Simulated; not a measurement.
# NbP2: debugging inputs, part 2 of 3

The task, for NbP2: alter the input in ways that users do by mistake, and trace each outcome to its cause.

DFT PBE, scalar-relativistic, plane waves, PAW. The steps go on from the part before.

The input of step 2, to which the differences refer:

```yaml
crystal:
  lattice:
    - [4.4440017392, -1.6518649596, 0.0]
    - [4.4440017392, 1.6518649596, 0.0]
    - [-3.6822424675, 0.0, 6.6228937678]
  atoms:
    - { symbol: Nb, position: [0.84014981, 0.84014981, 0.79883344] }
    - { symbol: Nb, position: [0.15985019, 0.15985019, 0.20116656] }
    - { symbol: P, position: [0.59729157, 0.59729157, 0.90151873] }
    - { symbol: P, position: [0.40270843, 0.40270843, 0.09848127] }
    - { symbol: P, position: [0.13267672, 0.13267672, 0.52639047] }
    - { symbol: P, position: [0.86732328, 0.86732328, 0.47360953] }
basis:
  ecutwfc: 420
kpoints:
  mp_grid: { grid: [12, 12, 6] }
hamiltonian:
  xc: pbe
scf:
  occupations: { method: gaussian, width: 0.1 }
output:
  forces: true
  stress: true
  eigenvalues: true
  populations: true
  write_density: true
  write_potential: true
  elf: true
  volumetric_format: npy
```

### 4 Trial 1, mended

input.yaml reads:

```yaml
crystal:
  lattice:
    - [4.4440017392, -1.6518649596, 0.0]
    - [4.4440017392, 1.6518649596, 0.0]
    - [-3.6822424675, 0.0, 6.6228937678]
  atoms:
    - { symbol: Nb, position: [0.8522709518, 0.802098193, 0.7952411805] }
    - { symbol: Nb, position: [0.1175853697, 0.2197153698, 0.2029472435] }
    - { symbol: P, position: [0.6473938308, 0.6140762785, 0.8923719871] }
    - { symbol: P, position: [0.369164547, 0.4156514408, 0.1049494636] }
    - { symbol: P, position: [0.1563493128, 0.0962365896, 0.4994781923] }
    - { symbol: P, position: [0.8823316386, 0.8613751509, 0.4529990427] }
basis:
  ecutwfc: 420
kpoints:
  mp_grid: { grid: [6, 6, 4] }
hamiltonian:
  xc: pbe
scf:
  occupations: { method: gaussian, width: 0.1 }
output:
  forces: true
  stress: true
  eigenvalues: true
relax:
  adjacent_minimum: "off"
  f_tol: 0.005
  max_steps: 100
  cell: { stress_tol: 0.05 }
```

The run is started by

```bash
$ dft run input.yaml --threads 1 --pin off --max-ram 2560MiB --backend cpu --events-out ev --progress --plain --runs-dir out
```

What it wrote:

```text
Warning: RAYON_NUM_THREADS=1 ignored (pool sized by the plan → 1); use --threads N
Engine: dft, x86_64-unknown-linux-gnu
Pseudopotentials: kind: paw
Pseudopotential: Nb, paw, valence charge 13, recommended cutoff 420 eV (normal), Nb.paw
Pseudopotential: P, paw, valence charge 5, recommended cutoff 420 eV (normal), P.paw
Functional definition: PBE
  parameter kappa = 0.804
  parameter beta = 0.06672455060314922
  exchange = pbe_x(kappa = kappa, mu = beta*pi^2/3)
  correlation = pbe_c(beta = beta)
Crystal: 6 atoms, lattice volume = 97.236 Å³
Basis set: ecut = 420 eV, 1899 PW (Γ), exchange–correlation on 64×64×108 points (8 copies of the dense FFT grid, shifted against one another)
Bands: 29, of which v1, the nominal top of the filled ones, is band 23 counted from 1 (22 counted from 0)
Symmetry: 1 space group operations
Space group: P1 (ITA 1), of the structure as read, at distance tolerance 4.6e-5 Å
k-points: 76 of 144 (time reversal used)
Non-local potential: Nb, projectors of the file, l = 0: 3, l = 1: 2, l = 2: 2, l = 3: 1
Non-local potential: P, projectors of the file, l = 0: 2, l = 1: 2, l = 2: 2
PAW form: soft (Blöchl's): semilocal exchange-correlation on the pseudo side does not see the compensation charge
PAW one-centre angular grid: Nb, 590 points (default); XC on 64 Gauss nodes
PAW one-centre angular grid: P, 110 points (default); XC on 64 Gauss nodes
Initial density: superposition of atomic densities (neutral atoms: chi_scale 0, normalization atom), corrected by the library's trained network
Initial wavefunctions: pseudopotential atomic-orbital guess
Functional: x = pbe(κ = 0.804, μ = 0.2195149727645171), c = pbe(β = 0.06672455060314922)
SCF iter   1: F=—  HF=-12129.542171 eV  |F-HF|=—  |Δ(HF+E_count)|=         —  Δρ=7.67e-3  dr2=6.18e-2  ethr=1.77e-3  ⟨swp⟩=6.3  Hψ=11003  notcnv=0
preconditioner: auto → Kerker (q_TF=auto, 2.408 Å⁻¹)  [metal: Δε(μ)=0.034 eV  Ē_g=6.977 eV  σ=0.100 eV  W_gap=0.19  n_scr=20 (ndim 8)  ℏωp=20.6 eV  f_vac=0.000  D(μ)=1.60/eV (n_scr^D=6)]
SCF iter   2: F=—  HF=-12129.536731 eV  |F-HF|=—  |Δ(HF+E_count)|=   5.44e-3  Δρ=4.23e-3  dr2=1.93e-2  ethr=1.34e-4  ⟨swp⟩=1.1  Hψ=2821  notcnv=0
SCF iter   3: F=—  HF=-12129.534802 eV  |F-HF|=—  |Δ(HF+E_count)|=   1.93e-3  Δρ=5.30e-4  dr2=4.08e-4  ethr=4.20e-5  ⟨swp⟩=2.0  Hψ=2911  notcnv=0
SCF iter   4: F=—  HF=-12129.534763 eV  |F-HF|=—  |Δ(HF+E_count)|=   3.90e-5  Δρ=1.36e-4  dr2=1.71e-5  ethr=8.86e-7  ⟨swp⟩=2.1  Hψ=3095  notcnv=0
SCF iter   5: F=—  HF=-12129.534765 eV  |F-HF|=—  |Δ(HF+E_count)|=   1.80e-6  Δρ=2.66e-5  dr2=7.95e-7  ethr=3.73e-8  ⟨swp⟩=2.7  Hψ=3759  notcnv=0
SCF iter   6: F=-12129.534765 eV  HF=-12129.534765 eV  |F-HF|=1.51e-10  |Δ(HF+E_count)|=   1.14e-7  Δρ=6.04e-6  dr2=4.01e-8  ethr=2.17e-10  ⟨swp⟩=10.1  Hψ=10287  notcnv=0
SCF 1 converged in 6 iterations: F = -12129.534765 eV  dr2 = 4.01e-8
relax step   1: F+E_penalty+E_count = -12129.53476506 eV  Δ(F+E_penalty+E_count) = +0.000e0 eV  max|allowed force component| = 6.169e0 eV/Å  Δτ_max = 0.0000 Å  P = +5.039 GPa  Ω = 97.236 Å³  (6 SCF iters, dr2 threshold 1.00e-7 eV, accepted)
Crystal: 6 atoms, lattice volume = 93.323 Å³
Basis set: ecut = 420 eV, 1833 PW (Γ), exchange–correlation on 64×64×108 points (8 copies of the dense FFT grid, shifted against one another)
Initial density: handed on by an earlier stage of this run
Initial wavefunctions: those handed on with the density
iter 1 solved again at ethr=1.38e-3 eV; its pass at ethr=3.10e-3 eV (dr2=6.36e-1 eV) is discarded
SCF iter   1: F=—  HF=-12131.550724 eV  |F-HF|=—  |Δ(HF+E_count)|=         —  Δρ=2.09e-2  dr2=6.46e-1  ethr=1.38e-3  ⟨swp⟩=1.0  Hψ=14212  notcnv=0
preconditioner: auto → Kerker (q_TF=auto, 2.425 Å⁻¹)  [metal: Δε(μ)=0.011 eV  Ē_g=7.331 eV  σ=0.100 eV  W_gap=0.06  n_scr=20 (ndim 8)  ℏωp=21.1 eV  f_vac=0.000  D(μ)=0.56/eV (n_scr^D=2)]
SCF iter   2: F=—  HF=-12131.468187 eV  |F-HF|=—  |Δ(HF+E_count)|=   8.25e-2  Δρ=1.22e-2  dr2=2.40e-1  ethr=1.38e-3  ⟨swp⟩=1.0  Hψ=2204  notcnv=0
SCF iter   3: F=—  HF=-12131.420558 eV  |F-HF|=—  |Δ(HF+E_count)|=   4.76e-2  Δρ=1.41e-3  dr2=3.21e-3  ethr=5.21e-4  ⟨swp⟩=2.0  Hψ=3520  notcnv=0
SCF iter   4: F=—  HF=-12131.420226 eV  |F-HF|=—  |Δ(HF+E_count)|=   3.31e-4  Δρ=3.11e-4  dr2=1.79e-4  ethr=6.99e-6  ⟨swp⟩=2.5  Hψ=3575  notcnv=0
SCF iter   5: F=—  HF=-12131.420219 eV  |F-HF|=—  |Δ(HF+E_count)|=   7.74e-6  Δρ=8.39e-5  dr2=1.18e-5  ethr=3.89e-7  ⟨swp⟩=2.4  Hψ=3315  notcnv=0
SCF iter   6: F=-12131.420219 eV  HF=-12131.420220 eV  |F-HF|=7.80e-8  |Δ(HF+E_count)|=   8.11e-7  Δρ=1.89e-5  dr2=5.64e-7  ethr=1.30e-9  ⟨swp⟩=5.5  Hψ=11091  notcnv=0
SCF 2 converged in 6 iterations: F = -12131.420219 eV  dr2 = 5.64e-7
relax step   2: F+E_penalty+E_count = -12131.42021946 eV  Δ(F+E_penalty+E_count) = -1.885e0 eV  max|allowed force component| = 1.611e0 eV/Å  Δτ_max = 0.1945 Å  P = +6.092 GPa  Ω = 93.323 Å³  energy of the carried Pulay correction = +7.309e-4 eV  (6 SCF iters, dr2 threshold 6.00e-7 eV, accepted)
Crystal: 6 atoms, lattice volume = 96.748 Å³
Basis set: ecut = 420 eV, 1885 PW (Γ), exchange–correlation on 64×64×108 points (8 copies of the dense FFT grid, shifted against one another)
iter 1 solved again at ethr=1.98e-4 eV; its pass at ethr=3.10e-3 eV (dr2=9.12e-2 eV) is discarded
SCF iter   1: F=—  HF=-12131.634813 eV  |F-HF|=—  |Δ(HF+E_count)|=         —  Δρ=1.00e-2  dr2=9.12e-2  ethr=1.98e-4  ⟨swp⟩=1.0  Hψ=14150  notcnv=0
preconditioner: auto → Resta (q_TF=auto, 2.410 Å⁻¹)  ε∞=9.3  [insulator: Δε(μ)=0.116 eV  Ē_g=7.164 eV  σ=0.100 eV  W_gap=0.58  n_scr=20 (ndim 8)  ℏωp=20.7 eV  f_vac=0.000  D(μ)=0.35/eV (n_scr^D=0)  ε∞_Penn≈9.3]
SCF iter   2: F=—  HF=-12131.622465 eV  |F-HF|=—  |Δ(HF+E_count)|=   1.23e-2  Δρ=5.74e-3  dr2=2.76e-2  ethr=1.98e-4  ⟨swp⟩=1.0  Hψ=2204  notcnv=0
SCF iter   3: F=—  HF=-12131.617591 eV  |F-HF|=—  |Δ(HF+E_count)|=   4.87e-3  Δρ=6.01e-4  dr2=2.80e-4  ethr=6.00e-5  ⟨swp⟩=2.9  Hψ=3743  notcnv=0
SCF iter   4: F=—  HF=-12131.617637 eV  |F-HF|=—  |Δ(HF+E_count)|=   4.62e-5  Δρ=1.31e-4  dr2=1.43e-5  ethr=6.09e-7  ⟨swp⟩=2.1  Hψ=3719  notcnv=0
SCF iter   5: F=—  HF=-12131.617644 eV  |F-HF|=—  |Δ(HF+E_count)|=   6.75e-6  Δρ=2.47e-5  dr2=7.72e-7  ethr=3.11e-8  ⟨swp⟩=2.0  Hψ=3242  notcnv=0
SCF iter   6: F=-12131.617644 eV  HF=-12131.617644 eV  |F-HF|=7.65e-9  |Δ(HF+E_count)|=   3.74e-7  Δρ=5.24e-6  dr2=3.15e-8  ethr=1.30e-9  ⟨swp⟩=6.2  Hψ=9320  notcnv=0
SCF 3 converged in 6 iterations: F = -12131.617644 eV  dr2 = 3.15e-8
relax step   3: F+E_penalty+E_count = -12131.61764406 eV  Δ(F+E_penalty+E_count) = -1.974e-1 eV  max|allowed force component| = 2.499e-1 eV/Å  Δτ_max = 0.1364 Å  P = -0.196 GPa  Ω = 96.748 Å³  energy of the carried Pulay correction = +8.948e-5 eV  (6 SCF iters, dr2 threshold 6.00e-7 eV, accepted)
[... 12 lines left out ...]
relax step   4: F+E_penalty+E_count = -12131.64003915 eV  Δ(F+E_penalty+E_count) = -2.240e-2 eV  max|allowed force component| = 7.282e-2 eV/Å  Δτ_max = 0.0390 Å  P = -0.172 GPa  Ω = 96.852 Å³  energy of the carried Pulay correction = +7.035e-5 eV  (6 SCF iters, dr2 threshold 6.00e-7 eV, accepted)
[... 13 lines left out ...]
relax step   5: F+E_penalty+E_count = -12131.64220169 eV  Δ(F+E_penalty+E_count) = -2.163e-3 eV  max|allowed force component| = 2.301e-2 eV/Å  Δτ_max = 0.0062 Å  P = +0.033 GPa  Ω = 96.602 Å³  energy of the carried Pulay correction = +1.164e-4 eV  (6 SCF iters, dr2 threshold 6.00e-7 eV, accepted)
[... 12 lines left out ...]
relax step   6: F+E_penalty+E_count = -12131.64236505 eV  Δ(F+E_penalty+E_count) = -1.634e-4 eV  max|allowed force component| = 9.568e-3 eV/Å  Δτ_max = 0.0028 Å  P = +0.019 GPa  Ω = 96.631 Å³  energy of the carried Pulay correction = +1.110e-4 eV  (6 SCF iters, dr2 threshold 1.63e-7 eV, accepted)
[... 13 lines left out ...]
relax step   7: F+E_penalty+E_count = -12131.64238018 eV  Δ(F+E_penalty+E_count) = -1.513e-5 eV  max|allowed force component| = 3.401e-3 eV/Å  Δτ_max = 0.0006 Å  P = -0.008 GPa  Ω = 96.647 Å³  energy of the carried Pulay correction = +1.081e-4 eV  (6 SCF iters, dr2 threshold 1.85e-8 eV, accepted)
Initial wavefunctions: pseudopotential atomic-orbital guess (no wavefunctions were taken with the density)
iter 1 solved again at ethr=3.81e-8 eV; its pass at ethr=3.10e-3 eV (dr2=1.75e-5 eV) is discarded
SCF iter   1: F=—  HF=-12131.642284 eV  |F-HF|=—  |Δ(HF+E_count)|=         —  Δρ=8.97e-6  dr2=9.00e-9  ethr=3.81e-8  ⟨swp⟩=3.3  Hψ=16939  notcnv=0
SCF iter   2: F=—  HF=-12131.642287 eV  |F-HF|=—  |Δ(HF+E_count)|=   3.32e-6  Δρ=4.65e-6  dr2=2.25e-9  ethr=1.96e-11  ⟨swp⟩=2.4  Hψ=4054  notcnv=0
iter 3 did not close the SCF: its close was put off for the readings that it lacked (scf_convergence_deferred on its scf_iter line)
SCF iter   3: F=-12131.642287 eV  HF=-12131.642287 eV  |F-HF|=3.82e-11  |Δ(HF+E_count)|=   1.36e-8  Δρ=3.11e-7  dr2=2.59e-11  ethr=4.90e-12  ⟨swp⟩=2.0  Hψ=3948  notcnv=0
iter 4 did not close the SCF: its close was put off for the readings that it lacked (scf_convergence_deferred on its scf_iter line)
SCF iter   4: F=-12131.642287 eV  HF=-12131.642287 eV  |F-HF|=1.82e-12  |Δ(HF+E_count)|=  4.55e-11  Δρ=7.64e-8  dr2=2.86e-12  ethr=1.00e-12  ⟨swp⟩=1.0  Hψ=2204  notcnv=0
iter 5 did not close the SCF: its close was put off for the readings that it lacked (scf_convergence_deferred on its scf_iter line)
SCF iter   5: F=-12131.642287 eV  HF=-12131.642287 eV  |F-HF|=0.00e0  |Δ(HF+E_count)|=  1.82e-12  Δρ=8.42e-9  dr2=6.67e-14  ethr=1.00e-12  ⟨swp⟩=1.0  Hψ=2204  notcnv=0
iter 6 did not close the SCF: its close was put off for the readings that it lacked (scf_convergence_deferred on its scf_iter line)
SCF iter   6: F=-12131.642287 eV  HF=-12131.642287 eV  |F-HF|=1.82e-12  |Δ(HF+E_count)|=    0.00e0  Δρ=2.42e-9  dr2=8.96e-15  ethr=1.00e-12  ⟨swp⟩=1.0  Hψ=2204  notcnv=0
SCF iter   7: F=-12131.642287 eV  HF=-12131.642287 eV  |F-HF|=0.00e0  |Δ(HF+E_count)|=    0.00e0  Δρ=5.36e-10  dr2=3.17e-16  ethr=1.00e-12  ⟨swp⟩=1.0  Hψ=4712  notcnv=0
SCF 8 converged in 7 iterations: F = -12131.642287 eV  dr2 = 3.17e-16
relax step   8: F+E_penalty+E_count = -12131.64228728 eV  Δ(F+E_penalty+E_count) = +9.290e-5 eV  max|allowed force component| = 3.395e-3 eV/Å  Δτ_max = 0.0000 Å  P = -0.012 GPa  Ω = 96.647 Å³  stress off target by 1.83e-2 GPa  SCF on the basis re-selected at this cell (its energy is not comparable with the rows above)  (7 SCF iters)
basis re-selected at this cell: Δ(F+E_penalty+E_count) = +9.290e-5 eV, ΔP = -0.004 GPa vs the last step (what re-selecting the basis moved, of the pressure what is left beyond the Pulay correction that the steps carried, after the strain that the cell walked since its last selection, with what the two solves' SCF thresholds leave and, on support functions, any second-order correction that the steps lacked; it is no measure of the basis error at this ecutwfc). This SCF's stress stands 1.83e-2 GPa from its target on what of the cell is left free (relax.cell.stress_tol is 5.00e-2 GPa) and its largest allowed force component is 3.39e-3 eV/Å (relax.f_tol is 5.00e-3 eV/Å): within both
SCF converged after 7 iterations
Free energy (F): -12131.642287 eV
Harris-Foulkes:  -12131.642287 eV  (|F-HF|=0.00e0)
Internal energy: -12131.641087 eV  (E = F + TS)
E sigma→0 (E₀):  -12131.641687 eV
Entropy (-TS):   -0.001201 eV (-0.200 meV/atom)
Fermi energy:    12.863013 eV
--- Per-component energies (eV) ---
  E_band       = -146.432113
  E_kinetic    = 1074.691087
  E_local      = -2138.659092  (includes V_loc(G=0)·N_el)
  E_nonlocal   = 371.004450
  E_hartree    = 732.308383
  E_xc         = -600.816642
  E_vxc        = -674.259817  (∫ρ·V_xc dr)
  E_paw        = -8423.178495  (= ΣΔE_a)
  E_vpaw       = -243.825535  (= ΣTr[D̂ρ^β])
  E_aug_tail   = 0.000027  (compensation charges beyond the density's cutoff)
  E_ewald      = -3146.990806
  E_smearing   = -0.001201  (= −TS)
  E_closure    = 0.000000  (closes the sum)
  Σ components = -12131.642287   (vs F -12131.642287, Δ=0.00e0)
--- Forces (eV/Å), atoms counted from 1 ---
  atom   1  Nb    -0.00094909    -0.00000205    -0.00334499
  atom   2  Nb     0.00092527    -0.00002299     0.00339454
  atom   3  P     -0.00083627     0.00001084    -0.00009643
  atom   4  P      0.00080166    -0.00001254     0.00008663
  atom   5  P     -0.00004555    -0.00000861     0.00090086
  atom   6  P      0.00010398     0.00003536    -0.00094062
  max |Σ_I F_I| component: 1.06e-9 eV/Å
--- Stress (GPa, compression-positive) ---
       -0.018247       0.000169      -0.000441
        0.000169      -0.010454       0.000283
       -0.000441       0.000283      -0.008678
  P = ⅓ Tr σ = -0.0125 GPa (-0.125 kbar)
--- Band table (eV; the first three rows and the last of 76) ---
  k-point 0: bands = ["-41.9596", "-41.9247", "-18.2655", "-18.0981", "-18.0592", "-17.9624", "-17.9258", "-17.8882", "-0.7065", "1.2882", "3.3288", "5.2500", "6.6359", "7.7681", "7.8209", "10.2928", "10.6640", "10.7868", "10.8660", "10.9453", "11.7130", "11.9489", "12.5791", "13.5451", "14.1478", "14.4389", "15.5442", "16.4399", "16.6687"]
  k-point 1: bands = ["-41.9594", "-41.9249", "-18.2565", "-18.1026", "-18.0585", "-17.9633", "-17.9248", "-17.8939", "-0.5280", "0.8818", "3.5423", "5.2478", "6.7772", "7.7717", "8.1312", "9.8738", "10.3604", "10.5680", "11.0195", "11.0585", "11.9357", "11.9434", "12.2565", "13.7222", "14.1683", "14.5440", "15.6013", "16.3787", "16.4174"]
  k-point 2: bands = ["-41.9591", "-41.9252", "-18.2466", "-18.1081", "-18.0576", "-17.9641", "-17.9240", "-17.8998", "-0.2112", "0.3853", "3.6941", "5.2394", "7.1138", "7.6483", "8.5059", "9.2195", "10.5727", "10.6970", "10.7588", "10.9317", "11.5043", "12.4168", "12.6280", "12.6847", "15.0027", "15.2845", "15.4586", "15.7833", "15.8447"]
  k-point 75: bands = ["-41.9590", "-41.9249", "-18.2632", "-18.1261", "-18.0574", "-17.9645", "-17.9251", "-17.8907", "0.8828", "1.2972", "2.1737", "2.8326", "7.2636", "7.2691", "10.4138", "10.6945", "10.8972", "10.8982", "11.0047", "11.7039", "12.0133", "12.1537", "12.9087", "13.3698", "14.2108", "14.3734", "14.9329", "15.9136", "15.9674"]
--- Relaxed structure (7 steps of the walk, 7 accepted, 1 SCFs on fresh bases) ---
  F+E_penalty+E_count = -12131.64228728 eV   max|allowed force component| = 3.395e-3 eV/Å   (the final SCF, on the basis selected at the relaxed cell)
  cell:  # Å, volume = 96.6473 Å³
    - [4.445005107472027, -1.6432759031497803, 0.005019487397028173]
    - [4.445003864659372, 1.6432725596188398, 0.005016550018004796]
    - [-3.6755949796128777, -4.503277220826882e-6, 6.611574212597576]
  atoms:
    - { symbol: Nb, position: [0.844401261823867, 0.8417444203488758, 0.7908935824487179] }
    - { symbol: Nb, position: [0.16396362140556392, 0.16130734105788125, 0.19176842812462444] }
    - { symbol: P, position: [0.6006811572597528, 0.598023555765464, 0.8907980267564339] }
    - { symbol: P, position: [0.4076843126468275, 0.40502884802414313, 0.09186442283404075] }
    - { symbol: P, position: [0.1381036685647872, 0.13544646558979825, 0.5171692587013424] }
    - { symbol: P, position: [0.8702616289992017, 0.8676023918138375, 0.4654933908348407] }
```

Run time: 54 s. Hardware: 1 thread of AMD EPYC 9R45 (Zen 5), shared host; peak memory 0.53 GiB.

Step by step:

```
step  energy from step 1 (eV/cell)  largest force component (eV/Å)  pressure (GPa)  volume (Å³)
   1                        0.0000                          6.1687            5.04        97.24
   2                       -1.8855                          1.6110            6.09        93.32
   3                       -2.0829                          0.2499           -0.20        96.75
   4                       -2.1053                          0.0728           -0.17        96.85
   5                       -2.1074                          0.0230            0.03        96.60
   6                       -2.1076                          0.0096            0.02        96.63
   7                       -2.1076                          0.0034           -0.01        96.65
   8                       -2.1075                          0.0034           -0.01        96.65
```

Step 1 is the start. Step 8 repeats the geometry before it on a plane-wave basis chosen anew for that cell, so its energy need not be comparable with the rows above.

|  | before | after | change |
| --- | --- | --- | --- |
| a (Å) | 4.741 | 4.739 | 0.0 % |
| b (Å) | 4.741 | 4.739 | 0.0 % |
| c (Å) | 7.578 | 7.565 | -0.2 % |
| α (°) | 117.10 | 117.05 | 0.0 % |
| β (°) | 117.10 | 117.05 | 0.0 % |
| γ (°) | 40.78 | 40.58 | -0.5 % |
| volume (Å³/atom) | 16.21 | 16.11 | -0.6 % |
| shortest distance (Å) | 2.114 | 2.218 | +4.9 % |
| space group (0.01 Å) | P1 | C2/m | changed |

Read-out: -2021.9403 eV/atom at zero smearing, volume 16.11 Å³/atom and no gap on the mesh.

(Continued in part 3 of 3.)
